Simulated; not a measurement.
# C4H4F6O: single points with varied inputs

How do the results and run time of C4H4F6O respond when the settings are drawn wide?

Program: an electronic-structure code, Gaussian basis. Level of theory: the settings change from run to run. These are calculated values, not measurements.

### Step 1. The relaxed structure

The structure was relaxed beforehand with PBE0-D4 in a triple-zeta def2 set.

SMILES `FC(F)O[C@@H](F)[C@H](F)C(F)F`, 15 atoms, charge 0, spin multiplicity 1.

Atoms are counted from 1 here; the program's logs count them from 0.

Bond lengths: F1–C2 1.349 Å, C2–F3 1.330 Å, C2–O4 1.374 Å, C2–H12 1.094 Å, O4–C5 1.387 Å, C5–F6 1.368 Å, C5–C7 1.516 Å, C5–H13 1.094 Å, C7–F8 1.365 Å, C7–C9 1.518 Å, C7–H14 1.095 Å, C9–F10 1.353 Å, C9–F11 1.349 Å, C9–H15 1.093 Å. Angles: F1–C2–F3 108.2°, F1–C2–O4 110.0°, F1–C2–H12 108.7°, F3–C2–O4 106.4°, F3–C2–H12 110.3°, O4–C2–H12 113.0°, C2–O4–C5 115.5°, O4–C5–F6 109.7°, O4–C5–C7 107.0°, O4–C5–H13 112.2°, F6–C5–C7 108.9°, F6–C5–H13 107.5°, C7–C5–H13 111.5°, C5–C7–F8 108.2°, C5–C7–C9 112.0°, C5–C7–H14 109.0°, F8–C7–C9 109.6°, F8–C7–H14 109.2° and more.

### Step 2. RPBE/def2-TZVPD

This run has charge +1, multiplicity 2, finite nuclei, D3(BJ) dispersion.

Input file in.yaml:

```yaml
crystal:
  periodic: [false, false, false]
  atoms:
    - {symbol: F, position_ang: [-0.508247, -0.735460, -2.527670]}
    - {symbol: C, position_ang: [-0.511637, 0.556099, -2.138857]}
    - {symbol: F, position_ang: [-1.667016, 1.099738, -2.511236]}
    - {symbol: O, position_ang: [-0.468642, 0.635238, -0.767662]}
    - {symbol: C, position_ang: [0.736573, 0.270860, -0.186927]}
    - {symbol: F, position_ang: [1.666741, 1.251314, -0.401540]}
    - {symbol: C, position_ang: [0.490091, 0.144986, 1.303711]}
    - {symbol: F, position_ang: [1.663315, -0.218192, 1.899989]}
    - {symbol: C, position_ang: [-0.580577, -0.884918, 1.617768]}
    - {symbol: F, position_ang: [-0.205537, -2.097480, 1.147894]}
    - {symbol: F, position_ang: [-0.724233, -0.983407, 2.955406]}
    - {symbol: H, position_ang: [0.323402, 1.069932, -2.623474]}
    - {symbol: H, position_ang: [1.134214, -0.657414, -0.608183]}
    - {symbol: H, position_ang: [0.173398, 1.117130, 1.696275]}
    - {symbol: H, position_ang: [-1.543545, -0.619127, 1.173805]}
basis:
  gaussian: {orbitals: def2-TZVPD, nuclear_model: gaussian}
total_charge: 1
magnetization: {spin_polarized: true, initial_magnetization: 1}
hamiltonian: {xc: {name: RPBE}, dispersion: d3bj}
output: {forces: true}
```

Run with:

```sh
$ dft run in.yaml --threads 4 --pin off --events-out ev --progress --plain --max-ram 66560MiB --backend cuda --devices 0, --max-vram 37GiB
```

What it wrote, cut to the lines that bear on the results:

```text
Functional definition: RPBE
  name "RPBE"
  cite "Hammer, Hansen & Nørskov, Phys. Rev. B 59, 7413 (1999) doi:10.1103/PhysRevB.59.7413"
  cite "Perdew, Burke & Ernzerhof, Phys. Rev. Lett. 77, 3865 (1996) doi:10.1103/PhysRevLett.77.3865"
[...]
2266 factors; their error is unknown
[...]
mean field -22557.83416036 eV, -828.9851151442 hartree, gradient 6.0e-6 eV, S^2 0.750762; 6 other end points of the search recorded, 0 dependent functions left out
[...]
reference -22557.83423155 eV, -828.9851177602 hartree; 45, 44 occupied and 419, 420 virtual orbitals, 2266 factors
Total energy: -22559.22210626 eV, -829.0361212150 hartree
Atom 0 at    -0.508247    -0.735460    -2.527670 Å, force     0.301182    -0.620589    -0.214392 eV/Å
Atom 1 at    -0.511637     0.556099    -2.138857 Å, force    -1.233100    -0.432000    -1.337033 eV/Å
Atom 2 at    -1.667016     1.099738    -2.511236 Å, force    -0.287247     0.458451    -0.232319 eV/Å
Atom 3 at    -0.468642     0.635238    -0.767662 Å, force     0.455808     0.231801     1.801017 eV/Å
Atom 4 at     0.736573     0.270860    -0.186927 Å, force    -0.227075    -0.055374    -1.863989 eV/Å
Atom 5 at     1.666741     1.251314    -0.401540 Å, force     0.110931     0.190738     0.393862 eV/Å
Atom 6 at     0.490091     0.144986     1.303711 Å, force     1.284825     1.352362     1.481646 eV/Å
Atom 7 at     1.663315    -0.218192     1.899989 Å, force    -0.121498    -0.020918    -0.049288 eV/Å
Atom 8 at    -0.580577    -0.884918     1.617768 Å, force    -0.426093    -2.104660     0.720903 eV/Å
Atom 9 at    -0.205537    -2.097480     1.147894 Å, force    -0.007926    -0.092831    -0.325079 eV/Å
Atom 10 at    -0.724233    -0.983407     2.955406 Å, force    -0.009929     0.384206     0.033793 eV/Å
Atom 11 at     0.323402     1.069932    -2.623474 Å, force     0.566803     0.354359    -0.144819 eV/Å
Atom 12 at     1.134214    -0.657414    -0.608183 Å, force     0.204431    -0.405328     0.032567 eV/Å
Atom 13 at     0.173398     1.117130     1.696275 Å, force    -0.082559     0.264126     0.147958 eV/Å
Atom 14 at    -1.543545    -0.619127     1.173805 Å, force    -0.528552     0.495658    -0.444829 eV/Å
Dipole moment:    -0.011332     0.234640     0.041884 e Å
```

It took 16 s on 1 × H100 (card shared with other runs) with 4 threads of AMD EPYC 7R13, shared host; peak host memory 1.2 GiB.

Largest force 2.382 eV/Å, ⟨S²⟩ 0.751.

### Step 3. CAM-B3LYP/x2c-TZVPPall

Set apart from the defaults: multiplicity 3, D4 dispersion, high accuracy, the search for lower states set to off.

Edit in.yaml of step 2 so:

```diff
@@ -19,6 +19,7 @@
 basis:
-  gaussian: {orbitals: def2-TZVPD, nuclear_model: gaussian}
-total_charge: 1
-magnetization: {spin_polarized: true, initial_magnetization: 1}
-hamiltonian: {xc: {name: RPBE}, dispersion: d3bj}
+  gaussian: {orbitals: x2c-TZVPPall}
+magnetization: {spin_polarized: true, initial_magnetization: 2}
+hamiltonian: {xc: {name: CAM-B3LYP}, dispersion: d4}
+accuracy: high
+scf: {lower_state_search: off}
 output: {forces: true}
```

Same command.

What it wrote, cut to the lines that bear on the results:

```text
Functional definition: CAM-B3LYP
  name "CAM-B3LYP"
  cite "Yanai, Tew & Handy, Chem. Phys. Lett. 393, 51 (2004) doi:10.1016/j.cplett.2004.06.011"
  cite "Iikura, Tsuneda, Yanai & Hirao, J. Chem. Phys. 115, 3540 (2001) doi:10.1063/1.1383587"
  cite "Becke, Phys. Rev. A 38, 3098 (1988) doi:10.1103/PhysRevA.38.3098"
  cite "Lee, Yang & Parr, Phys. Rev. B 37, 785 (1988) doi:10.1103/PhysRevB.37.785"
  cite "Vosko, Wilk & Nusair, Can. J. Phys. 58, 1200 (1980) doi:10.1139/p80-159"
[...]
  # Exact exchange under (alpha + beta erf(omega r))/r, Becke's under what is left of 1/r.
[...]
7141 factors; integrals over basis functions are off by at most 1.6e-7 eV
699 factors; integrals over basis functions are off by at most 2.0e-9 eV
[...]
mean field -22573.29976505 eV, -829.5534656334 hartree, gradient 7.5e-8 eV, S^2 2.004499; 0 other end points of the search recorded, 0 dependent functions left out
[...]
Atom 7 at     1.663315    -0.218192     1.899989 Å, force     4.973706    -1.018506     2.434266 eV/Å
Atom 8 at    -0.580577    -0.884918     1.617768 Å, force     1.039918    -1.830408     0.679347 eV/Å
Atom 9 at    -0.205537    -2.097480     1.147894 Å, force    -0.334970     0.154355    -0.783252 eV/Å
Atom 10 at    -0.724233    -0.983407     2.955406 Å, force    -0.694124     0.586172     0.444335 eV/Å
Atom 11 at     0.323402     1.069932    -2.623474 Å, force    -0.086428    -0.054901     0.029935 eV/Å
Atom 12 at     1.134214    -0.657414    -0.608183 Å, force    -0.159083     0.109968    -0.092141 eV/Å
Atom 13 at     0.173398     1.117130     1.696275 Å, force    -0.113006    -0.294762     0.645211 eV/Å
Atom 14 at    -1.543545    -0.619127     1.173805 Å, force    -1.104163     0.200695    -0.364711 eV/Å
Dipole moment:    -0.040795     0.160906    -0.235085 e Å
Checks for a lower state left out: stability, starts, cluster_reference, orbital_swaps, neighbouring_geometries, increment
```

Wall time 20 s (1 × H100 (card shared with other runs) with 4 threads of AMD EPYC 7R13, shared host); peak host memory 1.8 GiB.

Largest force 5.630 eV/Å, dipole 1.38 D, ⟨S²⟩ 2.004.

### Step 4. RPBE/6-31G

Options: charge +1, multiplicity 2.

Edit in.yaml of step 3 so:

```diff
@@ -19,7 +19,6 @@
 basis:
-  gaussian: {orbitals: x2c-TZVPPall}
-magnetization: {spin_polarized: true, initial_magnetization: 2}
-hamiltonian: {xc: {name: CAM-B3LYP}, dispersion: d4}
-accuracy: high
-scf: {lower_state_search: off}
+  gaussian: {orbitals: 6-31G}
+total_charge: 1
+magnetization: {spin_polarized: true, initial_magnetization: 1}
+hamiltonian: {xc: {name: RPBE}}
 output: {forces: true}
```

Run with:

```sh
$ dft run in.yaml --threads 4 --pin off --events-out ev --progress --plain --max-ram 66560MiB --backend cpu
```

What it wrote, cut to the lines that bear on the results:

```text
Functional definition: RPBE
  name "RPBE"
  cite "Hammer, Hansen & Nørskov, Phys. Rev. B 59, 7413 (1999) doi:10.1103/PhysRevB.59.7413"
  cite "Perdew, Burke & Ernzerhof, Phys. Rev. Lett. 77, 3865 (1996) doi:10.1103/PhysRevLett.77.3865"
[...]
1511 factors; their error is unknown
[...]
mean field -22541.69618107 eV, -828.3920553438 hartree, gradient 1.5e-5 eV, S^2 0.750533; 6 other end points of the search recorded, 0 dependent functions left out
[...]
reference -22541.69620058 eV, -828.3920560608 hartree; 45, 44 occupied and 62, 63 virtual orbitals, 1511 factors
Total energy: -22541.69620058 eV, -828.3920560608 hartree
Atom 0 at    -0.508247    -0.735460    -2.527670 Å, force     0.397351    -2.725552    -0.772760 eV/Å
Atom 1 at    -0.511637     0.556099    -2.138857 Å, force     0.205402     0.795721    -1.791597 eV/Å
[...]
Atom 5 at     1.666741     1.251314    -0.401540 Å, force     1.566457     1.622580     0.021278 eV/Å
Atom 6 at     0.490091     0.144986     1.303711 Å, force    -0.386018     1.931327     0.596081 eV/Å
Atom 7 at     1.663315    -0.218192     1.899989 Å, force     1.729977    -0.580502     0.857211 eV/Å
Atom 8 at    -0.580577    -0.884918     1.617768 Å, force    -1.047565    -0.258188    -0.423060 eV/Å
Atom 9 at    -0.205537    -2.097480     1.147894 Å, force     0.622066    -2.036285    -1.189970 eV/Å
Atom 10 at    -0.724233    -0.983407     2.955406 Å, force    -0.302827     0.278745     2.259446 eV/Å
Atom 11 at     0.323402     1.069932    -2.623474 Å, force     0.555025     0.352591    -0.121340 eV/Å
Atom 12 at     1.134214    -0.657414    -0.608183 Å, force     0.200111    -0.469269     0.028183 eV/Å
Atom 13 at     0.173398     1.117130     1.696275 Å, force    -0.121042     0.305008     0.156435 eV/Å
Atom 14 at    -1.543545    -0.619127     1.173805 Å, force    -0.508094     0.514225    -0.455535 eV/Å
Dipole moment:     0.012096     0.242005     0.012399 e Å
```

Wall time 6.5 s (4 threads of AMD EPYC 7R13, shared host); peak memory 0.26 GiB.

Largest force 2.861 eV/Å, ⟨S²⟩ 0.751.

### Step 5. PBE/STO-3G

Options: D3(BJ) with three-body dispersion, relativity set to none.

Edit in.yaml of step 4 so:

```diff
@@ -19,6 +19,4 @@
 basis:
-  gaussian: {orbitals: 6-31G}
-total_charge: 1
-magnetization: {spin_polarized: true, initial_magnetization: 1}
-hamiltonian: {xc: {name: RPBE}}
+  gaussian: {orbitals: STO-3G}
+hamiltonian: {xc: {name: PBE}, dispersion: d3bjatm, pseudopotentials: {relativity: none}}
 output: {forces: true}
```

Same command.

What it wrote, cut to the lines that bear on the results:

```text
Functional definition: PBE
  name "PBE"
  cite "Perdew, Burke & Ernzerhof, Phys. Rev. Lett. 77, 3865 (1996) doi:10.1103/PhysRevLett.77.3865"
  parent pbe
[...]
888 factors; integrals over basis functions are off by at most 3.5e-5 eV
[...]
mean field -22219.82589697 eV, -816.5635405748 hartree, gradient 1.1e-5 eV, S^2 0.000000; 0 other end points of the search recorded, 0 dependent functions left out
[...]
reference -22219.82591612 eV, -816.5635412785 hartree; 45, 45 occupied and 14, 14 virtual orbitals, 888 factors
Total energy: -22220.13197876 eV, -816.5747888731 hartree
Atom 0 at    -0.508247    -0.735460    -2.527670 Å, force     0.250592    -3.816504    -1.216384 eV/Å
Atom 1 at    -0.511637     0.556099    -2.138857 Å, force     1.423211    -0.087405    -1.724592 eV/Å
Atom 2 at    -1.667016     1.099738    -2.511236 Å, force    -3.735738     2.070935    -1.102966 eV/Å
[...]
Atom 5 at     1.666741     1.251314    -0.401540 Å, force     2.078213     1.933005    -0.407019 eV/Å
Atom 6 at     0.490091     0.144986     1.303711 Å, force     0.309267     1.234373     0.683342 eV/Å
Atom 7 at     1.663315    -0.218192     1.899989 Å, force     2.454889    -0.821517     1.346769 eV/Å
Atom 8 at    -0.580577    -0.884918     1.617768 Å, force    -1.269230    -0.126923    -0.400330 eV/Å
Atom 9 at    -0.205537    -2.097480     1.147894 Å, force     1.033131    -3.103645    -1.439237 eV/Å
Atom 10 at    -0.724233    -0.983407     2.955406 Å, force    -0.455774    -0.083743     3.750842 eV/Å
Atom 11 at     0.323402     1.069932    -2.623474 Å, force     1.949896     1.204086    -0.894276 eV/Å
Atom 12 at     1.134214    -0.657414    -0.608183 Å, force     0.416326    -1.753797    -0.429547 eV/Å
Atom 13 at     0.173398     1.117130     1.696275 Å, force    -0.646366     1.220202     0.202097 eV/Å
Atom 14 at    -1.543545    -0.619127     1.173805 Å, force    -1.666275     0.883384    -1.040103 eV/Å
Dipole moment:     0.018485     0.089497    -0.138350 e Å
```

Run time: 1.1 s. Hardware: 4 threads of AMD EPYC 7R13, shared host.

Largest force 5.077 eV/Å, dipole 0.80 D.

[end of part 1 of 2]
